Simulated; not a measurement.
# Pb: response to strain

Aim: deform Pb (zz strain of -2 %) and compute stress, forces and field gradients with LAPW, PAW and all-electron datasets made for the crystal.

Program: an electronic-structure code. Level of theory: DFT LDA, scalar-relativistic. These are calculated values, not measurements.

### Step 1. The system as given

It takes space group Fd-3m (No. 227, cubic). Conventional cell: a = 6.878 Å, b = 6.878 Å, c = 6.878 Å, α = 90.00°, β = 90.00°, γ = 90.00°. Pb (site symmetry -43m) is surrounded by 4 Pb at 2.98 Å.

Coordinates:

```xyz
2
Lattice="0.0000 3.4390 3.4390 3.4390 0.0000 3.4390 3.4390 3.4390 0.0000" Properties=species:S:1:pos:R:3 pbc="T T T"
Pb    0.0000    0.0000    0.0000
Pb    1.7195    1.7195    1.7195
```

Atoms are numbered in the order of the input: Pb1, Pb2.

### Step 2. After the deformation

Space group Fd-3m before, I4_1/amd after.

### Step 3. All-electron LAPW

input.yaml

```yaml
crystal:
  lattice:
    - [0.0, 3.4390000555, 3.3702200544]
    - [3.4390000555, 0.0, 3.3702200544]
    - [3.4390000555, 3.4390000555, 0.0]
  atoms:
    - { symbol: Pb, position: [0.0, 0.0, 0.0] }
    - { symbol: Pb, position: [0.25, 0.25, 0.25] }
kpoints:
  mp_grid: { grid: [8, 8, 8] }
  band_path:
    path:
      - [0.0, 0.0, 0.0]
      - [0.0, 0.5, 0.5]
      - [0.25, 0.75, 0.5]
      - [0.0, 0.5, 0.0]
      - [0.0, 0.0, 0.0]
      - [0.5, 0.5, 0.0]
      - [0.3801541025, 0.6198458975, 0.0]
      - [-0.3801541025, 0.3801541025, 0.0]
      - [0.0, 0.0, 0.0]
    npoints: 5
scf:
  occupations: { method: fermi_dirac, width: 0.05 }
hamiltonian:
  xc: lda
  pseudopotentials: { kind: all_electron, lapw: { basis_error: 0.00025 } }
output:
  forces: true
  stress: true
  eigenvalues: true
```

Launch:

```sh
$ dft run input.yaml --threads 1 --pin off --max-ram 3072MiB --backend cpu --events-out ev --progress --plain --runs-dir out
```

The program printed (excerpt; [...] marks lines left out):

```text
LAPW: plane waves up to 8.434 Å⁻¹, error target 2.5e-4 eV per atom; small_component_spin mean_spin; Pb in spheres of 1.479 Å, 36 of its electrons in bands, Dirac shells []
[...]
Pseudopotentials: kind: all_electron
Pseudopotential: Pb, LAPW, valence charge 36, Koelling and Harmon's equation, gaussian nucleus
Functional definition: SPW92
[...]
Crystal: 2 atoms, lattice volume = 79.717 Å³
Basis set: ecut = 271.00421042106944 eV, 845 PW (Γ), exchange–correlation at level 2
Bands: 44, of which v1, the nominal top of the filled ones, is band 36 counted from 1 (35 counted from 0)
Symmetry: 16 space group operations
Space group: I41/amd (ITA 141), of the structure as read, at distance tolerance 4.3e-5 Å
k-points: 59 of 512
[...]
SCF iter   1: F=—  HF=-1135524.967014 eV  |F-HF|=—  |Δ(HF+E_count)|=         —  Δρ=1.15e-2  dr2=1.48e-1  ethr=2.05e-4  ⟨swp⟩=2.9  Hψ=15949  notcnv=0
[...]
the basis was enlarged: its passes take 316.4 KiB over the memory plan, 1 of 1 planned eigensolver slots
[...]
SCF iter   7: F=-1135524.905243 eV  HF=-1135524.905243 eV  |F-HF|=6.98e-10  |Δ(HF+E_count)|=   2.35e-8  Δρ=1.11e-6  dr2=9.81e-10  ethr=5.94e-11  ⟨swp⟩=3.0  Hψ=7428  notcnv=0
[...]
NSCF: frozen V_eff on 41 k-points
SCF converged after 7 iterations
Free energy (F): -1135524.905243 eV
[...]
E sigma→0 (E₀):  -1135524.903322 eV
Entropy (-TS):   -0.003841 eV (-1.921 meV/atom)
Fermi energy:    10.573920 eV
[...]
--- Forces (eV/Å), atoms counted from 1 ---
  atom   1  Pb    -0.00000000     0.00000000     0.00000000
  atom   2  Pb    -0.00000000     0.00000000    -0.00000000
[...]
--- Stress (GPa, compression-positive) ---
       -0.181591       0.000000      -0.000000
        0.000000      -0.181591      -0.000000
       -0.000000      -0.000000       0.056345
  P = ⅓ Tr σ = -0.1023 GPa (-1.023 kbar)
--- Band table (eV; the first three rows and the last of 59) ---
[...]
```

Wall time 52 s (1 thread of Arm Neoverse V1, shared host); peak memory 0.49 GiB.

This run gives: pressure -0.10 GPa; no gap.

### Step 4. PAW on the default files

input.yaml

```yaml
crystal:
  lattice:
    - [0.0, 3.4390000555, 3.3702200544]
    - [3.4390000555, 0.0, 3.3702200544]
    - [3.4390000555, 3.4390000555, 0.0]
  atoms:
    - { symbol: Pb, position: [0.0, 0.0, 0.0] }
    - { symbol: Pb, position: [0.25, 0.25, 0.25] }
kpoints:
  mp_grid: { grid: [8, 8, 8] }
scf:
  occupations: { method: fermi_dirac, width: 0.05 }
hamiltonian:
  xc: lda
  pseudopotentials: { kind: paw }
output:
  forces: true
  stress: true
  eigenvalues: true
  efg: { contact_densities: true }
```

Launch:

```sh
$ dft run input.yaml --threads 1 --pin off --max-ram 3072MiB --backend cpu --events-out ev --progress --plain --runs-dir out
```

The program printed (excerpt; [...] marks lines left out):

```text
Pb: output.efg is read without spin–orbit coupling, which moves field gradients at and beside such atoms by some per cent and up to a factor of two; PAW files take it under magnetization.noncollinear and magnetization.spin_orbit
[...]
Pseudopotentials: kind: paw
Pseudopotential: Pb, paw, valence charge 14, recommended cutoff 420 eV (normal)
[... 1 set-up line as earlier in the session ...]
[...]
Crystal: 2 atoms, lattice volume = 79.717 Å³
Basis set: ecut = 420 eV, 1535 PW (Γ)
Bands: 18, of which v1, the nominal top of the filled ones, is band 14 counted from 1 (13 counted from 0)
[... 2 set-up lines as earlier in the session ...]
k-points: 59 of 512
[...]
SCF iter   1: F=—  HF=-23204.092241 eV  |F-HF|=—  |Δ(HF+E_count)|=         —  Δρ=4.09e-3  dr2=9.65e-3  ethr=1.77e-3  ⟨swp⟩=6.1  Hψ=5669  notcnv=0
[...]
  atom   1  Pb     0.00000000     0.00000000    -0.00000000
  atom   2  Pb    -0.00000000     0.00000000     0.00000000
[...]
--- Stress (GPa, compression-positive) ---
       -0.187256       0.000000       0.000000
        0.000000      -0.187256      -0.000000
        0.000000      -0.000000       0.050710
  P = ⅓ Tr σ = -0.1079 GPa (-1.079 kbar)
--- PAW observables at the nuclei: V_zz in 10²¹ V/m², potentials from the cell's mean, atoms counted from 1 ---
  atom   1  Pb V_zz =    +1.542071   η = 0.0000   by run symmetry: allowed
            electrostatic potential = -17477.138430 V   contact ρ = 16468862.417969 e/Å³
  atom   2  Pb V_zz =    +1.542071   η = 0.0000   by run symmetry: allowed
            electrostatic potential = -17477.138430 V   contact ρ = 16468862.417969 e/Å³
--- Band table (eV; the first three rows and the last of 59) ---
  k-point 0: bands = ["-10.2165", "-10.2031", "-10.2031", "-10.1281", "-10.1207", "-9.6750", "-9.6750", "-9.6589", "-9.6439", "-9.6346", "-4.3540", "3.0269", "7.3180", "7.3180", "7.4453", "9.3087", "9.3967", "9.3967"]
[...]
```

Wall time 7.1 s (1 thread of Arm Neoverse V1, shared host); peak memory 0.4 GiB.

This run gives: pressure -0.11 GPa; no gap; Vzz Pb1 1.54 (η = 0.00) (10²¹ V/m²).

### Step 5. All-electron PAW on datasets made for the crystal

Edit input.yaml of step 4 so:

```diff
@@ -14,3 +14,3 @@
   xc: lda
-  pseudopotentials: { kind: paw }
+  pseudopotentials: { kind: all_electron, datasets: crystal }
 output:
```

Launch:

```sh
$ dft run input.yaml --threads 1 --pin off --max-ram 3072MiB --backend cpu --events-out ev --progress --plain --runs-dir out
```

The program printed (excerpt; [...] marks lines left out):

```text
[...]
band count auto-derived: 19 (N_el = 28.0; filled up to band 14; 18 by the electrons, moments and atoms)
Pb: output.efg is read without spin–orbit coupling, which moves field gradients at and beside such atoms by some per cent and up to a factor of two; PAW files take it under magnetization.noncollinear and magnetization.spin_orbit
[...]
[... 1 set-up line as earlier in the session ...]
Pseudopotential: Pb, paw, valence charge 14, recommended cutoff 240 eV (normal), Koelling and Harmon's equation, gaussian nucleus
[... 1 set-up line as earlier in the session ...]
[...]
Crystal: 2 atoms, lattice volume = 79.717 Å³
Basis set: ecut = 240 eV, 661 PW (Γ)
Bands: 19, of which v1, the nominal top of the filled ones, is band 14 counted from 1 (13 counted from 0)
[... 2 set-up lines as earlier in the session ...]
k-points: 59 of 512
[...]
  atom   1  Pb     0.00000000     0.00000000    -0.00000000
  atom   2  Pb    -0.00000000     0.00000000     0.00000000
[...]
--- Stress (GPa, compression-positive) ---
       -0.181529       0.000000      -0.000000
        0.000000      -0.181529      -0.000000
       -0.000000      -0.000000       0.056203
  P = ⅓ Tr σ = -0.1023 GPa (-1.023 kbar)
--- PAW observables at the nuclei: V_zz in 10²¹ V/m², potentials from the cell's mean, atoms counted from 1 ---
  atom   1  Pb V_zz =    +1.546195   η = 0.0000   by run symmetry: allowed
            electrostatic potential = -17470.391503 V   contact ρ = 16457083.235444 e/Å³
  atom   2  Pb V_zz =    +1.546195   η = 0.0000   by run symmetry: allowed
            electrostatic potential = -17470.391503 V   contact ρ = 16457083.235444 e/Å³
--- Band table (eV; the first three rows and the last of 59) ---
  k-point 0: bands = ["-6.6358", "-6.6221", "-6.6221", "-6.5471", "-6.5394", "-6.0937", "-6.0937", "-6.0779", "-6.0623", "-6.0534", "-0.7735", "6.6120", "10.8984", "10.8984", "11.0257", "12.8895", "12.9774"]
[...]
```

Run time: 8.6 s. Hardware: 1 thread of Arm Neoverse V1, shared host; peak memory 0.4 GiB.

In short: pressure -0.10 GPa; no gap; Vzz Pb1 1.55 (η = 0.00) (10²¹ V/m²).

### Step 6. Side by side

Stress (GPa, compression positive):

```
          method     xx     yy    zz    yz    xz    xy
            LAPW  -0.18  -0.18  0.06  0.00  0.00  0.00
             PAW  -0.19  -0.19  0.05  0.00  0.00  0.00
crystal datasets  -0.18  -0.18  0.06  0.00  0.00  0.00
```

```
          method  pressure (GPa)  Vzz Pb1 (10²¹ V/m²)  SCF cycles, all passes
            LAPW           -0.10                    –                       7
             PAW           -0.11                 1.54                       6
crystal datasets           -0.10                 1.55                       8
```

### Step 7. What came out

```
                                 quantity                                              value
                                 pressure  LAPW -0.10, PAW -0.11, crystal datasets -0.10 GPa
largest shear or deviatoric stress (LAPW)                                           0.16 GPa
```

**Reading.** The largest part of the stress beyond the pressure is 0.16 GPa in size, in the zz component; the atoms are carried along and not relaxed. No run of the undeformed cell stands beside it, so the pressure holds what the given cell had before the change. PAW: stress within 0.01 GPa of LAPW. Crystal datasets: stress within 0.01 GPa of LAPW. Spin-orbit coupling is left out, though the cell holds Pb; in elements this heavy it can shift bands and gaps by tenths of an eV.
